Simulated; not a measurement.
# AsF₂ (quartet): PBE, BLYP, r2SCAN, B97M-V, PBE0, B3LYP over vertical spin and charge gaps, def2-QZVPP

How well do these functionals follow the top wave-function level for AsF₂ (quartet) over vertical spin and charge gaps?

Program: an electronic-structure code, Gaussian basis. Level of theory: def2-QZVPP, all electrons in the functionals. These are calculated values, not measurements.

Plan: PBE, BLYP, r2SCAN, B97M-V, PBE0, B3LYP, at charge 0, quartet; charge 0, doublet; charge 0, sextet; charge 1, triplet; charge 1, quintet.

10 further runs of the same task are left out: 2 that didn't finish, 8 set aside as unsound or not needed.

## (1) The system

The geometry is a PBE0/def2-TZVP stationary point (not a proven minimum). No spin-orbit coupling is included. The filled d shell of As may be among the frozen orbitals whatever the setting's name suggests; the logs give the count.

3 atoms, charge 0, spin multiplicity 4.

Atoms are counted from 1 here; the program's logs count them from 0.

Bond lengths: As1–F2 1.800 Å, As1–F3 1.800 Å. Angles: F2–As1–F3 180.0°.

As a file:

```
As    0.0000    0.0000    0.0000
F     0.0000    0.0000   -1.8000
F     0.0000    0.0000    1.8000
```

No dispersion term is added; B97M-V holds VV10 nonlocal correlation. B3LYP takes the VWN-RPA correlation.

The geometry shown and the zero of energy belong to the point charge 0, quartet. The yardstick, RCCSD(T), and other wave-function levels (R restricted, U unrestricted, valence and pair active spaces) come from earlier runs.

## (2) PBE, charge 0, quartet

File in.yaml:

```yaml
crystal:
  periodic: [false, false, false]
  atoms:
    - {symbol: As, position_ang: [0.000000, 0.000000, 0.000000]}
    - {symbol: F, position_ang: [0.000000, 0.000000, -1.800000]}
    - {symbol: F, position_ang: [0.000000, 0.000000, 1.800000]}
basis:
  gaussian: {orbitals: "def2-QZVPP.json"}
magnetization: {spin_polarized: true, initial_magnetization: 3}
hamiltonian: {xc: {name: PBE}}
output: {orbitals: {seedname: orbitals}}
```

On the command line:

```console
$ dft run in.yaml --threads 1 --pin off --events-out ev --progress --plain --max-ram 2393MiB
```

What it wrote (excerpt; [...] marks lines left out):

```text
Functional definition: PBE
  name "PBE"
  cite "Perdew, Burke & Ernzerhof, Phys. Rev. Lett. 77, 3865 (1996) doi:10.1103/PhysRevLett.77.3865"
  parent pbe
[...]
861 factors; their error is unknown
[...]
mean field -66262.07194091 eV, -2435.0862297831 hartree, gradient 8.6e-6 eV, S^2 3.753099; 0 other end points of the search recorded, 0 dependent functions left out
reference -66262.07197485 eV, -2435.0862310304 hartree; 27, 24 occupied and 176, 179 virtual orbitals, 861 factors
Total energy: -66262.07197485 eV, -2435.0862310304 hartree
```

It took 4.2 s on 1 thread of Arm Neoverse V2, shared host.

From the report: ⟨S²⟩ of the determinant 3.753 (pure quartet: 3.75).

## (3) PBE, charge 0, doublet

in.yaml, as its differences from that of step 2:

```diff
@@ -8,3 +8,3 @@
   gaussian: {orbitals: "def2-QZVPP.json"}
-magnetization: {spin_polarized: true, initial_magnetization: 3}
+magnetization: {spin_polarized: true, initial_magnetization: 1}
 hamiltonian: {xc: {name: PBE}}
```

The command is unchanged.

What it wrote (excerpt; [...] marks lines left out):

```text
Functional definition: PBE
  name "PBE"
  cite "Perdew, Burke & Ernzerhof, Phys. Rev. Lett. 77, 3865 (1996) doi:10.1103/PhysRevLett.77.3865"
  parent pbe
[...]
861 factors; their error is unknown
[...]
mean field -66264.05842292 eV, -2435.1592316503 hartree, gradient 1.7e-5 eV, S^2 0.752815; 4 other end points of the search recorded, 0 dependent functions left out
reference -66264.05845327 eV, -2435.1592327655 hartree; 26, 25 occupied and 177, 178 virtual orbitals, 861 factors
Total energy: -66264.05845327 eV, -2435.1592327655 hartree
```

Wall time 12 s (1 thread of Arm Neoverse V2, shared host); peak memory 0.38 GiB.

From the report: ⟨S²⟩ of the determinant 0.753 (pure doublet: 0.75).

From charge 0, quartet: -45.8 kcal/mol.

## (4) PBE, charge 0, sextet

in.yaml, as its differences from that of step 3:

```diff
@@ -8,3 +8,3 @@
   gaussian: {orbitals: "def2-QZVPP.json"}
-magnetization: {spin_polarized: true, initial_magnetization: 1}
+magnetization: {spin_polarized: true, initial_magnetization: 5}
 hamiltonian: {xc: {name: PBE}}
```

The command is unchanged.

What it wrote (excerpt; [...] marks lines left out):

```text
Functional definition: PBE
  name "PBE"
  cite "Perdew, Burke & Ernzerhof, Phys. Rev. Lett. 77, 3865 (1996) doi:10.1103/PhysRevLett.77.3865"
  parent pbe
[...]
861 factors; their error is unknown
[...]
mean field -66251.70229091 eV, -2434.7051521741 hartree, gradient 9.0e-6 eV, S^2 8.753672; 6 other end points of the search recorded, 0 dependent functions left out
reference -66251.70232921 eV, -2434.7051535816 hartree; 28, 23 occupied and 175, 180 virtual orbitals, 861 factors
Total energy: -66251.70232921 eV, -2434.7051535816 hartree
```

Run time: 16 s. Hardware: 1 thread of Arm Neoverse V2, shared host; peak memory 0.42 GiB.

From the report: ⟨S²⟩ of the determinant 8.754 (pure sextet: 8.75).

From charge 0, quartet: +239.1 kcal/mol.

## (5) PBE, charge 1, triplet

in.yaml, as its differences from that of step 4:

```diff
@@ -8,3 +8,4 @@
   gaussian: {orbitals: "def2-QZVPP.json"}
-magnetization: {spin_polarized: true, initial_magnetization: 5}
+total_charge: 1
+magnetization: {spin_polarized: true, initial_magnetization: 2}
 hamiltonian: {xc: {name: PBE}}
```

Launched as before.

What it wrote (excerpt; [...] marks lines left out):

```text
Functional definition: PBE
  name "PBE"
  cite "Perdew, Burke & Ernzerhof, Phys. Rev. Lett. 77, 3865 (1996) doi:10.1103/PhysRevLett.77.3865"
  parent pbe
[...]
861 factors; their error is unknown
[...]
mean field -66252.47836216 eV, -2434.7336722668 hartree, gradient 1.7e-5 eV, S^2 2.004561; 1 other end points of the search recorded, 0 dependent functions left out
reference -66252.47839581 eV, -2434.7336735032 hartree; 26, 24 occupied and 177, 179 virtual orbitals, 861 factors
Total energy: -66252.47839581 eV, -2434.7336735032 hartree
```

It took 7.5 s on 1 thread of Arm Neoverse V2, shared host; peak memory 0.41 GiB.

From the report: ⟨S²⟩ of the determinant 2.005 (pure triplet: 2.00).

From charge 0, quartet: +221.2 kcal/mol.

## (6) PBE, charge 1, quintet

in.yaml, as its differences from that of step 5:

```diff
@@ -9,3 +9,3 @@
 total_charge: 1
-magnetization: {spin_polarized: true, initial_magnetization: 2}
+magnetization: {spin_polarized: true, initial_magnetization: 4}
 hamiltonian: {xc: {name: PBE}}
```

Same command.

What it wrote (excerpt; [...] marks lines left out):

```text
Functional definition: PBE
  name "PBE"
  cite "Perdew, Burke & Ernzerhof, Phys. Rev. Lett. 77, 3865 (1996) doi:10.1103/PhysRevLett.77.3865"
  parent pbe
[...]
861 factors; their error is unknown
[...]
mean field -66247.64515375 eV, -2434.5560551336 hartree, gradient 7.3e-6 eV, S^2 6.004061; 7 other end points of the search recorded, 0 dependent functions left out
reference -66247.64519044 eV, -2434.5560564821 hartree; 27, 23 occupied and 176, 180 virtual orbitals, 861 factors
Total energy: -66247.64519044 eV, -2434.5560564821 hartree
```

It took 15 s on 1 thread of Arm Neoverse V2, shared host; peak memory 0.4 GiB.

From the report: ⟨S²⟩ of the determinant 6.004 (pure quintet: 6.00).

From charge 0, quartet: +332.7 kcal/mol.

## (7) BLYP, charge 0, quartet

File in.yaml:

```yaml
crystal:
  periodic: [false, false, false]
  atoms:
    - {symbol: As, position_ang: [0.000000, 0.000000, 0.000000]}
    - {symbol: F, position_ang: [0.000000, 0.000000, -1.800000]}
    - {symbol: F, position_ang: [0.000000, 0.000000, 1.800000]}
basis:
  gaussian: {orbitals: "def2-QZVPP.json"}
magnetization: {spin_polarized: true, initial_magnetization: 3}
hamiltonian: {xc: {name: BLYP}}
```

Same command.

What it wrote (excerpt; [...] marks lines left out):

```text
Functional definition: BLYP
  name "BLYP"
  cite "Becke, Phys. Rev. A 38, 3098 (1988) doi:10.1103/PhysRevA.38.3098"
  cite "Lee, Yang & Parr, Phys. Rev. B 37, 785 (1988) doi:10.1103/PhysRevB.37.785"
[...]
861 factors; their error is unknown
[...]
mean field -66277.34866420 eV, -2435.6476390088 hartree, gradient 1.5e-5 eV, S^2 3.753329; 0 other end points of the search recorded, 0 dependent functions left out
reference -66277.34891084 eV, -2435.6476480726 hartree; 27, 24 occupied and 176, 179 virtual orbitals, 861 factors
Total energy: -66277.34891084 eV, -2435.6476480726 hartree
```

Run time: 4.2 s. Hardware: 1 thread of Arm Neoverse V2, shared host.

From the report: ⟨S²⟩ of the determinant 3.753 (pure quartet: 3.75).

## (8) BLYP, charge 0, doublet

in.yaml, as its differences from that of step 7:

```diff
@@ -8,3 +8,3 @@
   gaussian: {orbitals: "def2-QZVPP.json"}
-magnetization: {spin_polarized: true, initial_magnetization: 3}
+magnetization: {spin_polarized: true, initial_magnetization: 1}
 hamiltonian: {xc: {name: BLYP}}
```

Same command.

What it wrote (excerpt; [...] marks lines left out):

```text
Functional definition: BLYP
  name "BLYP"
  cite "Becke, Phys. Rev. A 38, 3098 (1988) doi:10.1103/PhysRevA.38.3098"
  cite "Lee, Yang & Parr, Phys. Rev. B 37, 785 (1988) doi:10.1103/PhysRevB.37.785"
[...]
861 factors; their error is unknown
[...]
mean field -66279.54391791 eV, -2435.7283130948 hartree, gradient 5.4e-5 eV, S^2 0.751995; 4 other end points of the search recorded, 0 dependent functions left out
reference -66279.54416158 eV, -2435.7283220494 hartree; 26, 25 occupied and 177, 178 virtual orbitals, 861 factors
Total energy: -66279.54416158 eV, -2435.7283220494 hartree
```

It took 12 s on 1 thread of Arm Neoverse V2, shared host; peak memory 0.37 GiB.

From the report: ⟨S²⟩ of the determinant 0.752 (pure doublet: 0.75).

From charge 0, quartet: -50.6 kcal/mol.

## (9) BLYP, charge 0, sextet

in.yaml, as its differences from that of step 8:

```diff
@@ -8,3 +8,3 @@
   gaussian: {orbitals: "def2-QZVPP.json"}
-magnetization: {spin_polarized: true, initial_magnetization: 1}
+magnetization: {spin_polarized: true, initial_magnetization: 5}
 hamiltonian: {xc: {name: BLYP}}
```

The command is unchanged.

What it wrote (excerpt; [...] marks lines left out):

```text
Functional definition: BLYP
  name "BLYP"
  cite "Becke, Phys. Rev. A 38, 3098 (1988) doi:10.1103/PhysRevA.38.3098"
  cite "Lee, Yang & Parr, Phys. Rev. B 37, 785 (1988) doi:10.1103/PhysRevB.37.785"
[...]
861 factors; their error is unknown
[...]
mean field -66266.82290987 eV, -2435.2608246717 hartree, gradient 2.6e-7 eV, S^2 8.754155; 6 other end points of the search recorded, 0 dependent functions left out
reference -66266.82317754 eV, -2435.2608345086 hartree; 28, 23 occupied and 175, 180 virtual orbitals, 861 factors
Total energy: -66266.82317754 eV, -2435.2608345086 hartree
```

Run time: 16 s. Hardware: 1 thread of Arm Neoverse V2, shared host; peak memory 0.42 GiB.

From the report: ⟨S²⟩ of the determinant 8.754 (pure sextet: 8.75).

From charge 0, quartet: +242.7 kcal/mol.

## (10) BLYP, charge 1, triplet

in.yaml, as its differences from that of step 9:

```diff
@@ -8,3 +8,4 @@
   gaussian: {orbitals: "def2-QZVPP.json"}
-magnetization: {spin_polarized: true, initial_magnetization: 5}
+total_charge: 1
+magnetization: {spin_polarized: true, initial_magnetization: 2}
 hamiltonian: {xc: {name: BLYP}}
```

Launched as before.

What it wrote (excerpt; [...] marks lines left out):

```text
Functional definition: BLYP
  name "BLYP"
  cite "Becke, Phys. Rev. A 38, 3098 (1988) doi:10.1103/PhysRevA.38.3098"
  cite "Lee, Yang & Parr, Phys. Rev. B 37, 785 (1988) doi:10.1103/PhysRevB.37.785"
[...]
861 factors; their error is unknown
[...]
mean field -66267.98093643 eV, -2435.3033813632 hartree, gradient 2.6e-5 eV, S^2 2.003964; 2 other end points of the search recorded, 0 dependent functions left out
reference -66267.98119223 eV, -2435.3033907636 hartree; 26, 24 occupied and 177, 179 virtual orbitals, 861 factors
Total energy: -66267.98119223 eV, -2435.3033907636 hartree
```

Wall time 12 s (1 thread of Arm Neoverse V2, shared host); peak memory 0.41 GiB.

From the report: ⟨S²⟩ of the determinant 2.004 (pure triplet: 2.00).

From charge 0, quartet: +216.0 kcal/mol.

## (11) BLYP, charge 1, quintet

in.yaml, as its differences from that of step 10:

```diff
@@ -9,3 +9,3 @@
 total_charge: 1
-magnetization: {spin_polarized: true, initial_magnetization: 2}
+magnetization: {spin_polarized: true, initial_magnetization: 4}
 hamiltonian: {xc: {name: BLYP}}
```

Launched as before.

What it wrote (excerpt; [...] marks lines left out):

```text
Functional definition: BLYP
  name "BLYP"
  cite "Becke, Phys. Rev. A 38, 3098 (1988) doi:10.1103/PhysRevA.38.3098"
  cite "Lee, Yang & Parr, Phys. Rev. B 37, 785 (1988) doi:10.1103/PhysRevB.37.785"
[...]
861 factors; their error is unknown
[...]
mean field -66262.96915677 eV, -2435.1192018577 hartree, gradient 6.6e-6 eV, S^2 6.004560; 7 other end points of the search recorded, 0 dependent functions left out
reference -66262.96941998 eV, -2435.1192115304 hartree; 27, 23 occupied and 176, 180 virtual orbitals, 861 factors
Total energy: -66262.96941998 eV, -2435.1192115304 hartree
```

It took 15 s on 1 thread of Arm Neoverse V2, shared host; peak memory 0.4 GiB.

From the report: ⟨S²⟩ of the determinant 6.005 (pure quintet: 6.00).

From charge 0, quartet: +331.6 kcal/mol.

## (12) r2SCAN, charge 0, quartet

in.yaml, as its differences from that of step 11:

```diff
@@ -8,4 +8,3 @@
   gaussian: {orbitals: "def2-QZVPP.json"}
-total_charge: 1
-magnetization: {spin_polarized: true, initial_magnetization: 4}
-hamiltonian: {xc: {name: BLYP}}
+magnetization: {spin_polarized: true, initial_magnetization: 3}
+hamiltonian: {xc: {name: r2SCAN}}
```

Launched as before.

What it wrote (excerpt; [...] marks lines left out):

```text
Functional definition: r2SCAN
  name "r2SCAN"
  cite "Furness, Kaplan, Ning, Perdew & Sun, J. Phys. Chem. Lett. 11, 8208 (2020) doi:10.1021/acs.jpclett.0c02405"
  cite "Furness, Kaplan, Ning, Perdew & Sun, J. Phys. Chem. Lett. 11, 9248 (2020) doi:10.1021/acs.jpclett.0c03077"
  parent r2scan
[...]
861 factors; their error is unknown
[...]
mean field -66273.70890204 eV, -2435.5138802168 hartree, gradient 1.6e-5 eV, S^2 3.758606; 0 other end points of the search recorded, 0 dependent functions left out
reference -66273.70891445 eV, -2435.5138806729 hartree; 27, 24 occupied and 176, 179 virtual orbitals, 861 factors
Total energy: -66273.70891445 eV, -2435.5138806729 hartree
```

Run time: 9.5 s. Hardware: 1 thread of Arm Neoverse V2, shared host; peak memory 0.26 GiB.

From the report: ⟨S²⟩ of the determinant 3.759 (pure quartet: 3.75).

## (13) r2SCAN, charge 0, doublet

in.yaml, as its differences from that of step 12:

```diff
@@ -8,3 +8,3 @@
   gaussian: {orbitals: "def2-QZVPP.json"}
-magnetization: {spin_polarized: true, initial_magnetization: 3}
+magnetization: {spin_polarized: true, initial_magnetization: 1}
 hamiltonian: {xc: {name: r2SCAN}}
```

Same command.

What it wrote (excerpt; [...] marks lines left out):

```text
Functional definition: r2SCAN
  name "r2SCAN"
  cite "Furness, Kaplan, Ning, Perdew & Sun, J. Phys. Chem. Lett. 11, 8208 (2020) doi:10.1021/acs.jpclett.0c02405"
  cite "Furness, Kaplan, Ning, Perdew & Sun, J. Phys. Chem. Lett. 11, 9248 (2020) doi:10.1021/acs.jpclett.0c03077"
  parent r2scan
[...]
861 factors; their error is unknown
[...]
mean field -66275.25408021 eV, -2435.5706644670 hartree, gradient 2.9e-5 eV, S^2 0.755360; 2 other end points of the search recorded, 0 dependent functions left out
reference -66275.25409140 eV, -2435.5706648782 hartree; 26, 25 occupied and 177, 178 virtual orbitals, 861 factors
Total energy: -66275.25409140 eV, -2435.5706648782 hartree
```

Run time: 15 s. Hardware: 1 thread of Arm Neoverse V2, shared host; peak memory 0.39 GiB.

From the report: ⟨S²⟩ of the determinant 0.755 (pure doublet: 0.75).

From charge 0, quartet: -35.6 kcal/mol.

## (14) r2SCAN, charge 0, sextet

in.yaml, as its differences from that of step 13:

```diff
@@ -8,3 +8,3 @@
   gaussian: {orbitals: "def2-QZVPP.json"}
-magnetization: {spin_polarized: true, initial_magnetization: 1}
+magnetization: {spin_polarized: true, initial_magnetization: 5}
 hamiltonian: {xc: {name: r2SCAN}}
```

Launched as before.

What it wrote (excerpt; [...] marks lines left out):

```text
Functional definition: r2SCAN
  name "r2SCAN"
  cite "Furness, Kaplan, Ning, Perdew & Sun, J. Phys. Chem. Lett. 11, 8208 (2020) doi:10.1021/acs.jpclett.0c02405"
  cite "Furness, Kaplan, Ning, Perdew & Sun, J. Phys. Chem. Lett. 11, 9248 (2020) doi:10.1021/acs.jpclett.0c03077"
  parent r2scan
[...]
861 factors; their error is unknown
[...]
mean field -66263.03925161 eV, -2435.1217777955 hartree, gradient 3.3e-6 eV, S^2 8.758658; 8 other end points of the search recorded, 0 dependent functions left out
reference -66263.03926522 eV, -2435.1217782957 hartree; 28, 23 occupied and 175, 180 virtual orbitals, 861 factors
Total energy: -66263.03926522 eV, -2435.1217782957 hartree
```

It took 50 s on 1 thread of Arm Neoverse V2, shared host; peak memory 0.49 GiB.

From the report: ⟨S²⟩ of the determinant 8.759 (pure sextet: 8.75).

From charge 0, quartet: +246.0 kcal/mol.

## (15) r2SCAN, charge 1, triplet

in.yaml, as its differences from that of step 14:

```diff
@@ -8,3 +8,4 @@
   gaussian: {orbitals: "def2-QZVPP.json"}
-magnetization: {spin_polarized: true, initial_magnetization: 5}
+total_charge: 1
+magnetization: {spin_polarized: true, initial_magnetization: 2}
 hamiltonian: {xc: {name: r2SCAN}}
```

The command is unchanged.

What it wrote (excerpt; [...] marks lines left out):

```text
Functional definition: r2SCAN
  name "r2SCAN"
  cite "Furness, Kaplan, Ning, Perdew & Sun, J. Phys. Chem. Lett. 11, 8208 (2020) doi:10.1021/acs.jpclett.0c02405"
  cite "Furness, Kaplan, Ning, Perdew & Sun, J. Phys. Chem. Lett. 11, 9248 (2020) doi:10.1021/acs.jpclett.0c03077"
  parent r2scan
[...]
861 factors; their error is unknown
[...]
mean field -66263.73351659 eV, -2435.1472915628 hartree, gradient 2.2e-5 eV, S^2 2.011468; 1 other end points of the search recorded, 0 dependent functions left out
reference -66263.73352755 eV, -2435.1472919656 hartree; 26, 24 occupied and 177, 179 virtual orbitals, 861 factors
Total energy: -66263.73352755 eV, -2435.1472919656 hartree
```

Wall time 14 s (1 thread of Arm Neoverse V2, shared host); peak memory 0.39 GiB.

From the report: ⟨S²⟩ of the determinant 2.011 (pure triplet: 2.00).

From charge 0, quartet: +230.0 kcal/mol.

## (16) r2SCAN, charge 1, quintet

in.yaml, as its differences from that of step 15:

```diff
@@ -9,3 +9,3 @@
 total_charge: 1
-magnetization: {spin_polarized: true, initial_magnetization: 2}
+magnetization: {spin_polarized: true, initial_magnetization: 4}
 hamiltonian: {xc: {name: r2SCAN}}
```

Same command.

What it wrote (excerpt; [...] marks lines left out):

```text
Functional definition: r2SCAN
  name "r2SCAN"
  cite "Furness, Kaplan, Ning, Perdew & Sun, J. Phys. Chem. Lett. 11, 8208 (2020) doi:10.1021/acs.jpclett.0c02405"
  cite "Furness, Kaplan, Ning, Perdew & Sun, J. Phys. Chem. Lett. 11, 9248 (2020) doi:10.1021/acs.jpclett.0c03077"
  parent r2scan
[...]
861 factors; their error is unknown
[...]
mean field -66259.13529206 eV, -2434.9783099281 hartree, gradient 2.8e-6 eV, S^2 6.010114; 7 other end points of the search recorded, 0 dependent functions left out
reference -66259.13530482 eV, -2434.9783103971 hartree; 27, 23 occupied and 176, 180 virtual orbitals, 861 factors
Total energy: -66259.13530482 eV, -2434.9783103971 hartree
```

It took 52 s on 1 thread of Arm Neoverse V2, shared host; peak memory 0.49 GiB.

From the report: ⟨S²⟩ of the determinant 6.010 (pure quintet: 6.00).

From charge 0, quartet: +336.1 kcal/mol.

## (17) B97M-V, charge 0, quartet

in.yaml, as its differences from that of step 16:

```diff
@@ -8,4 +8,3 @@
   gaussian: {orbitals: "def2-QZVPP.json"}
-total_charge: 1
-magnetization: {spin_polarized: true, initial_magnetization: 4}
-hamiltonian: {xc: {name: r2SCAN}}
+magnetization: {spin_polarized: true, initial_magnetization: 3}
+hamiltonian: {xc: {name: B97M-V}}
```

Same command.

What it wrote (excerpt; [...] marks lines left out):

```text
Functional definition: B97M-V
  name "B97M-V"
  cite "Mardirossian & Head-Gordon, J. Chem. Phys. 142, 074111 (2015) doi:10.1063/1.4907719"
  cite "Becke, J. Chem. Phys. 107, 8554 (1997) doi:10.1063/1.475007"
  cite "Vydrov & Van Voorhis, J. Chem. Phys. 133, 244103 (2010) doi:10.1063/1.3521275"
  # Of w^i u^j: cxij and so on, Table III.
[...]
  gx(w, u) = cx00 + cx01*u + cx02*u^2 + (cx10 + cx11*u)*w
[...]
  gos(w, u) = cos00 + cos01*u + cos03*u^3 + cos10*w + cos32*w^3*u^2
[...]
      + integral(e_c_pw_mod_opposite_spin*gos(b97_w_opposite, b97_u_opposite)) + vv10(b, c)
861 factors; their error is unknown
[...]
mean field -66262.59624833 eV, -2435.1054977254 hartree, gradient 1.1e-5 eV, S^2 3.756429; 0 other end points of the search recorded, 0 dependent functions left out
reference -66262.59630010 eV, -2435.1054996279 hartree; 27, 24 occupied and 176, 179 virtual orbitals, 861 factors
Total energy: -66262.59630010 eV, -2435.1054996279 hartree
```

Run time: 14 s. Hardware: 1 thread of Arm Neoverse V2, shared host; peak memory 0.32 GiB.

From the report: ⟨S²⟩ of the determinant 3.756 (pure quartet: 3.75).

## (18) B97M-V, charge 0, doublet

in.yaml, as its differences from that of step 17:

```diff
@@ -8,3 +8,3 @@
   gaussian: {orbitals: "def2-QZVPP.json"}
-magnetization: {spin_polarized: true, initial_magnetization: 3}
+magnetization: {spin_polarized: true, initial_magnetization: 1}
 hamiltonian: {xc: {name: B97M-V}}
```

The command is unchanged.

What it wrote (excerpt; [...] marks lines left out):

```text
Functional definition: B97M-V
  name "B97M-V"
  cite "Mardirossian & Head-Gordon, J. Chem. Phys. 142, 074111 (2015) doi:10.1063/1.4907719"
  cite "Becke, J. Chem. Phys. 107, 8554 (1997) doi:10.1063/1.475007"
  cite "Vydrov & Van Voorhis, J. Chem. Phys. 133, 244103 (2010) doi:10.1063/1.3521275"
  # Of w^i u^j: cxij and so on, Table III.
[...]
  gx(w, u) = cx00 + cx01*u + cx02*u^2 + (cx10 + cx11*u)*w
[...]
  gos(w, u) = cos00 + cos01*u + cos03*u^3 + cos10*w + cos32*w^3*u^2
[...]
      + integral(e_c_pw_mod_opposite_spin*gos(b97_w_opposite, b97_u_opposite)) + vv10(b, c)
861 factors; their error is unknown
[...]
mean field -66264.41556699 eV, -2435.1723564526 hartree, gradient 5.9e-6 eV, S^2 0.754256; 1 other end points of the search recorded, 0 dependent functions left out
reference -66264.41561435 eV, -2435.1723581933 hartree; 26, 25 occupied and 177, 178 virtual orbitals, 861 factors
Total energy: -66264.41561435 eV, -2435.1723581933 hartree
```

It took 22 s on 1 thread of Arm Neoverse V2, shared host; peak memory 0.44 GiB.

From the report: ⟨S²⟩ of the determinant 0.754 (pure doublet: 0.75).

From charge 0, quartet: -42.0 kcal/mol.

[end of part 1 of 2]
